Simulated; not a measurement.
# Ba2RuN2: band gap under strain

Aim: follow the gap of Ba2RuN2 in the database structure through these states: no strain; +5.2 % equal strain in all directions; -3.7 % biaxial strain in x and y, z held. The table at the end shows which levels were run.

Program: an electronic-structure code. PAW datasets, plane waves. (Simulation; spin polarisation is off.)

**1. The system as given**

The unstrained cell was relaxed with r2SCAN; in each strained cell the atoms were relaxed again with r2SCAN. Names of k-points are those of the unstrained zone, where strain can split equivalent points. First state: no strain.

It is tetragonal, I4/mmm (No. 139); conventional cell a = 4.167 Å, c = 13.076 Å, 22.71 Å³ an atom. Near Ba stand 5 N at 2.92–2.95 Å; near Ru stand 2 N at 1.81 Å; near N stand 1 Ru at 1.81 Å.

Structure file:

```cif
data_structure
_symmetry_space_group_name_H-M 'I4/mmm'
_symmetry_Int_Tables_number 139
_cell_length_a 4.1674
_cell_length_b 4.1674
_cell_length_c 13.0757
_cell_angle_alpha 90.000
_cell_angle_beta 90.000
_cell_angle_gamma 90.000
_cell_volume 227.09
loop_
_atom_site_label
_atom_site_type_symbol
_atom_site_symmetry_multiplicity
_atom_site_Wyckoff_symbol
_atom_site_fract_x
_atom_site_fract_y
_atom_site_fract_z
_atom_site_occupancy
Ba1 Ba 4 e 0.00000 0.00000 0.13872 1
Ru1 Ru 2 b 0.50000 0.50000 0.00000 1
N1 N 4 e 0.50000 0.50000 0.13828 1
```

**2. No strain: PBE**

The input, input.yaml:

```yaml
crystal:
  lattice:
    - [-2.0836869675, 2.0836869675, 6.5378294921]
    - [2.0836869675, -2.0836869675, 6.5378294921]
    - [2.0836869675, 2.0836869675, -6.5378294921]
  atoms:
    - { symbol: Ba, position: [0.1387171371, 0.1387171371, 0.0] }
    - { symbol: Ba, position: [0.8612828629, 0.8612828629, 0.0] }
    - { symbol: Ru, position: [0.5, 0.5, 0.0] }
    - { symbol: "N", position: [0.6382847496, 0.6382847496, 0.0] }
    - { symbol: "N", position: [0.3617152504, 0.3617152504, 0.0] }
kpoints:
  mp_grid: { grid: [8, 8, 8] }
  band_path:
    path:
      - [0.0, 0.0, 0.0]
      - [0.0, 0.0, 0.5]
      - [0.25, 0.25, 0.25]
      - [0.0, 0.5, 0.0]
      - [0.5, 0.5, -0.5]
      - [0.2753943897, 0.7246056103, -0.2753943897]
      - [-0.2753943897, 0.2753943897, 0.2753943897]
      - [-0.0507887794, 0.0507887794, 0.5]
      - [0.5, 0.5, -0.0507887794]
      - [-0.133626, -0.09196, -0.387207]
    npoints: 1
hamiltonian:
  xc: pbe
scf:
  occupations: { method: fermi_dirac, width: 0.02 }
  n_extra_bands: 5
output:
  forces: true
  stress: true
  eigenvalues: true
  write_density: true
  write_potential: true
  elf: true
  volumetric_format: npy
```

Run with:

```console
dft run input.yaml --threads 4 --pin off --max-ram 4608MiB --backend cpu --events-out ev --progress --plain --runs-dir out
```

Output:

```text
Warning: RAYON_NUM_THREADS=4 ignored (pool sized by the plan → 4); use --threads N
basis.fft_grid_basis auto: the FFT boxes are laid along the combinations [[1, -1, 0], [0, 1, 0], [1, 0, 1]] of the cell's own vectors, 5.894, 7.171 and 4.167 Å long. The dense box has 40×48×30 points. Along the cell's own vectors, as sized, it would have 48×48×48, 1.92 times as many. Of the 16 symmetry operations that the crystal satisfies within crystal.symmetry.tolerance (time reversal apart; of a slab, those that keep its plane) the dense box along the cell's own vectors carries 16, and the one as laid loses 14 of those. basis.fft_grid_basis: typed keeps the cell's own vectors: state it where this run's energies or levels are differenced outside the engine with another run's, or held beside a run that keeps those vectors. Those combinations have planes normal to reciprocal vector 3, as the cell's own vectors have. Each planar average written beside output.write_density, output.write_potential has a row for each plane of the box: 30. The volumetric files lie along those combinations, not along the cell's own vectors: a cube or XSF file states them, and fields.json those of NumPy files.
scf.n_extra_bands = 5 over 23 filled bands (N_el = 46.0): the run solves 28 bands
Engine: dft, aarch64-unknown-linux-gnu
Pseudopotentials: kind: paw
Pseudopotential: Ba, paw, valence charge 10, recommended cutoff 420 eV (normal), Ba.paw
Pseudopotential: Ru, paw, valence charge 16, recommended cutoff 420 eV (normal), Ru.paw
Pseudopotential: N, paw, valence charge 5, recommended cutoff 420 eV (normal), N.paw
Functional definition: PBE
  parameter kappa = 0.804
  parameter beta = 0.06672455060314922
  exchange = pbe_x(kappa = kappa, mu = beta*pi^2/3)
  correlation = pbe_c(beta = beta)
Crystal: 5 atoms, lattice volume = 113.543 Å³
Basis set: ecut = 420 eV, 2177 PW (Γ), FFT grids on a1−a2, a2, a1+a3, exchange–correlation on 80×96×60 points (8 copies of the dense FFT grid, shifted against one another)
Bands: 28, of which v1, the nominal top of the filled ones, is band 23 counted from 1 (22 counted from 0)
Symmetry: 16 space group operations
Space group: I4/mmm (ITA 139), of the structure as read, at distance tolerance 4.8e-5 Å
k-points: 59 of 512
Non-local potential: Ba, projectors of the file, l = 0: 3, l = 1: 2, l = 2: 2, l = 3: 2
Non-local potential: Ru, projectors of the file, l = 0: 3, l = 1: 2, l = 2: 2, l = 3: 1
Non-local potential: N, projectors of the file, l = 0: 2, l = 1: 2, l = 2: 1
PAW form: soft (Blöchl's): semilocal exchange-correlation on the pseudo side does not see the compensation charge
PAW one-centre angular grid: Ba, 194 points (default); XC on 64 Gauss nodes
PAW one-centre angular grid: Ru, 590 points (default); XC on 64 Gauss nodes
PAW one-centre angular grid: N, 110 points (default); XC on 64 Gauss nodes
Initial density: superposition of atomic densities (neutral atoms: chi_scale 0, normalization atom), corrected by the library's trained network
Initial wavefunctions: pseudopotential atomic-orbital guess
Functional: x = pbe(κ = 0.804, μ = 0.2195149727645171), c = pbe(β = 0.06672455060314922)
SCF iter   1: F=—  HF=-18547.752338 eV  |F-HF|=—  |Δ(HF+E_count)|=         —  Δρ=7.60e-3  dr2=3.07e-2  ethr=1.77e-3  ⟨swp⟩=7.3  Hψ=7824  notcnv=0
preconditioner: auto → Resta (q_TF=auto, 2.347 Å⁻¹)  ε∞=5.6  [insulator: Δε(μ)=0.063 eV  Ē_g=9.462 eV  σ=0.020 eV  W_gap=0.58  n_scr=32 (ndim 8)  ℏωp=20.3 eV  f_vac=0.003  D(μ)=0.42/eV (n_scr^D=0)  ε∞_Penn≈5.6]
SCF iter   2: F=—  HF=-18547.749327 eV  |F-HF|=—  |Δ(HF+E_count)|=   3.01e-3  Δρ=3.86e-3  dr2=7.59e-3  ethr=6.66e-5  ⟨swp⟩=2.0  Hψ=3746  notcnv=0  defer=32
SCF iter   3: F=—  HF=-18547.748678 eV  |F-HF|=—  |Δ(HF+E_count)|=   6.48e-4  Δρ=5.53e-4  dr2=5.30e-4  ethr=1.65e-5  ⟨swp⟩=2.7  Hψ=2951  notcnv=0  defer=32
SCF iter   4: F=—  HF=-18547.748676 eV  |F-HF|=—  |Δ(HF+E_count)|=   1.97e-6  Δρ=1.78e-4  dr2=6.31e-5  ethr=1.15e-6  ⟨swp⟩=2.1  Hψ=2748  notcnv=0  defer=32
SCF iter   5: F=—  HF=-18547.748648 eV  |F-HF|=—  |Δ(HF+E_count)|=   2.82e-5  Δρ=5.17e-5  dr2=3.43e-6  ethr=1.37e-7  ⟨swp⟩=2.5  Hψ=2900  notcnv=0  defer=32
SCF iter   6: F=—  HF=-18547.748651 eV  |F-HF|=—  |Δ(HF+E_count)|=   2.89e-6  Δρ=1.58e-5  dr2=3.91e-7  ethr=7.45e-9  ⟨swp⟩=2.0  Hψ=2781  notcnv=0  defer=32
SCF iter   7: F=-18547.748651 eV  HF=-18547.748651 eV  |F-HF|=1.50e-9  |Δ(HF+E_count)|=   3.06e-7  Δρ=3.78e-6  dr2=2.52e-8  ethr=2.17e-10  ⟨swp⟩=13.5  Hψ=13270  notcnv=0
SCF 1 converged in 7 iterations: F = -18547.748651 eV  dr2 = 2.52e-8
  Residual-converged pass: ⟨swp⟩=1.0  Hψ=1889  notcnv=0  max |occ|·‖R‖ = 7.1e-9 eV (tolerance 1.0e-8 eV)  dr2=2.52e-8  dr2_onsite=6.09e-10  max |Δocc| = 2.2e-10
NSCF: frozen V_eff on 10 k-points
SCF converged after 7 iterations
Free energy (F): -18547.748651 eV
Harris-Foulkes:  -18547.748651 eV  (|F-HF|=1.50e-9)
Internal energy: -18547.748210 eV  (E = F + TS)
E sigma→0 (E₀):  -18547.748431 eV
Entropy (-TS):   -0.000441 eV (-0.088 meV/atom)
Fermi energy:    10.425627 eV
--- Per-component energies (eV) ---
  E_band       = -293.129752
  E_kinetic    = 1106.881704
  E_local      = -3509.628019  (includes V_loc(G=0)·N_el)
  E_nonlocal   = 548.949178
  E_hartree    = 1276.286271
  E_xc         = -646.208311
  E_vxc        = -662.096500  (∫ρ·V_xc dr)
  E_paw        = -14165.563085  (= ΣΔE_a)
  E_vpaw       = -329.800591  (= ΣTr[D̂ρ^β])
  E_aug_tail   = 0.000028  (compensation charges beyond the density's cutoff)
  E_ewald      = -3158.465977
  E_smearing   = -0.000441  (= −TS)
  E_closure    = 0.000000  (closes the sum)
  Σ components = -18547.748651   (vs F -18547.748651, Δ=0.00e0)
--- Forces (eV/Å), atoms counted from 1 ---
  atom   1  Ba     0.00000000    -0.00000000    -0.01610985
  atom   2  Ba     0.00000000     0.00000000     0.01610985
  atom   3  Ru     0.00000000     0.00000000     0.00000000
  atom   4  N      0.00000000     0.00000000     0.21297064
  atom   5  N      0.00000000     0.00000000    -0.21297064
  max |Σ_I F_I| component: 2.78e-17 eV/Å
--- Stress (GPa, compression-positive) ---
        0.399538      -0.000000       0.000000
       -0.000000       0.399538       0.000000
        0.000000      -0.000000       1.698855
  P = ⅓ Tr σ = 0.8326 GPa (8.326 kbar)
--- Band table (eV; the first three rows and the last of 59) ---
  k-point 0: bands = ["-62.4336", "-33.3797", "-31.9985", "-31.9985", "-17.3116", "-17.1500", "-4.0408", "-3.0956", "-2.9124", "-2.3903", "-2.3903", "-2.2644", "-2.2644", "-1.7212", "5.2908", "6.3797", "6.3797", "8.4208", "8.4316", "8.4316", "8.7170", "8.8372", "9.2437", "11.3196", "11.4067", "11.4067", "12.9097", "13.1327"]
  k-point 1: bands = ["-62.4335", "-33.3797", "-31.9989", "-31.9989", "-17.2935", "-17.1450", "-4.2124", "-3.2878", "-3.0634", "-2.4708", "-2.3296", "-2.0871", "-2.0816", "-1.5740", "5.3525", "6.0575", "6.3645", "7.7925", "8.2289", "8.6794", "8.7726", "8.9686", "9.2064", "11.0487", "11.3109", "12.1340", "12.6211", "13.4255"]
  k-point 2: bands = ["-62.4335", "-33.3795", "-31.9999", "-31.9998", "-17.2510", "-17.1334", "-4.3903", "-3.5221", "-2.9451", "-2.6580", "-2.4821", "-2.0670", "-2.0477", "-1.3781", "5.4660", "5.7386", "6.3644", "7.3937", "8.2226", "8.6533", "8.9037", "9.1754", "9.2880", "10.8230", "11.3666", "12.7720", "13.0327", "13.5161"]
  k-point 58: bands = ["-62.4336", "-33.3798", "-31.9985", "-31.9985", "-17.2328", "-17.2307", "-4.0744", "-3.0849", "-2.6212", "-2.4548", "-2.4548", "-2.1937", "-2.1937", "-2.0249", "5.5032", "6.3046", "6.3046", "8.3075", "8.3626", "8.5035", "8.5035", "8.6125", "9.2486", "11.8371", "11.8385", "11.8385", "12.6214", "12.7645"]
```

Wall time 5 s (4 threads of Arm Neoverse V1, shared host); peak memory 0.53 GiB.

With PBE the last filled band overlaps the next by 0.04 eV, so there is no gap.

Near the gap, in eV above the top of the last filled band v; c is the band after it:

```
point    v−1      v     c   c+1
    Γ  -1.59  -1.18  0.89  0.98
    X  -0.62  -0.06  0.06  0.15
    P  -0.62   0.00  0.00  0.07
    N  -1.37  -0.50  0.59  0.93
    M  -1.81  -1.18  1.41  1.41
    S  -1.35  -0.55  0.57  0.96
```

The maps below are laid out on this run's own conventional cell (a, b, c = 4.167, 4.167, 13.076 Å).

Density in a lattice plane of the grid's cell (edges 4.17 and 13.08 Å, at 0.000 of the third edge), which holds Ba and Ru and N.

Values in e/Å³, 12 rows by 6 columns:
```
 1.33  0.77  0.10  0.05  0.10  0.76
 0.80  1.28  0.14  0.03  0.14  1.28
 0.20  0.11  0.03  0.02  0.03  0.11
 3.35  0.74  0.08  0.03  0.08  0.74
 1.67  0.55  0.11  0.05  0.11  0.55
10.11  3.57  0.20  0.07  0.20  3.57
 1.67  0.55  0.11  0.05  0.11  0.55
 3.35  0.74  0.08  0.03  0.08  0.74
 0.20  0.11  0.03  0.02  0.03  0.11
 0.80  1.28  0.14  0.03  0.14  1.28
 1.33  0.76  0.10  0.05  0.10  0.77
 0.06  0.06  0.06  0.07  0.06  0.06
```
Columns run along the first of these edges and rows up along the second, over one cell in 6 and 12 even steps from the bottom left corner. Atoms in the plane (fractional): Ba at (0.00, 0.14), Ba at (0.00, 0.86), Ru at (0.00, 0.50), N at (0.00, 0.64), N at (0.00, 0.36).

ELF in the same plane.

Ten even steps from '0' (0.01) to '9' (0.88):
```
86111116
59700079
06910196
99600069
11000001
99500059
28610168
88610168
63221223
17432347
63221223
88610168
28610168
99500059
11000001
99600069
06910196
59700079
86111116
00022200
```
Columns run along the first of these edges and rows up along the second, over one cell in 8 and 20 even steps from the bottom left corner. Atoms in the plane (fractional): Ba at (0.00, 0.14), Ba at (0.00, 0.86), Ru at (0.00, 0.50), N at (0.00, 0.64), N at (0.00, 0.36).

Both are smooth fields of the valence electrons: close to the nuclei they are not physical.

Maxima of ELF outside the ion cores: 0.90 in the shell around N, 0.8 Å from N; 0.83 beside N, off the lines to its neighbours, 0.7 Å from N.

**3. No strain: r2SCAN**

Edit input.yaml of step 2 so:

```diff
@@ -27,3 +27,3 @@
 hamiltonian:
-  xc: pbe
+  xc: r2scan
 scf:
```

Run with:

```console
dft run input.yaml --threads 4 --pin off --max-ram 4608MiB --backend cpu --events-out ev --progress --plain --runs-dir out
```

Output (excerpt; [...] marks lines left out):

```text
Warning: RAYON_NUM_THREADS=4 ignored (pool sized by the plan → 4); use --threads N
[...]
scf.n_extra_bands = 5 over 23 filled bands (N_el = 46.0): the run solves 28 bands
[...]
[... 1 set-up line as earlier in the session ...]
Pseudopotential: Ba, paw, valence charge 10, recommended cutoff 500 eV (meta_gga), Ba.paw
Pseudopotential: Ru, paw, valence charge 16, recommended cutoff 500 eV (meta_gga), Ru.paw
[...]
  atom   2  Ba     0.00000000    -0.00000000     0.00013082
  atom   3  Ru     0.00000000    -0.00000000     0.00000000
  atom   4  N      0.00000000    -0.00000000     0.00060745
  atom   5  N      0.00000000     0.00000000    -0.00060745
[...]
--- Stress (GPa, compression-positive) ---
       -0.005154       0.000000       0.000000
        0.000000      -0.005154      -0.000000
       -0.000000       0.000000       0.007633
  P = ⅓ Tr σ = -0.0009 GPa (-0.009 kbar)
--- Band table (eV; the first three rows and the last of 59) ---
[... band rows left out ...]
[...]
```

Wall time 10 s (4 threads of Arm Neoverse V1, shared host); peak memory 0.87 GiB.

Gap with r2SCAN: 0.07 eV, valence top at P, conduction bottom at X. Least direct gap: 0.08 eV.

Stress along x, y, z: -0.01, -0.01, 0.01 GPa (compression positive).

[end of part 1 of 3]
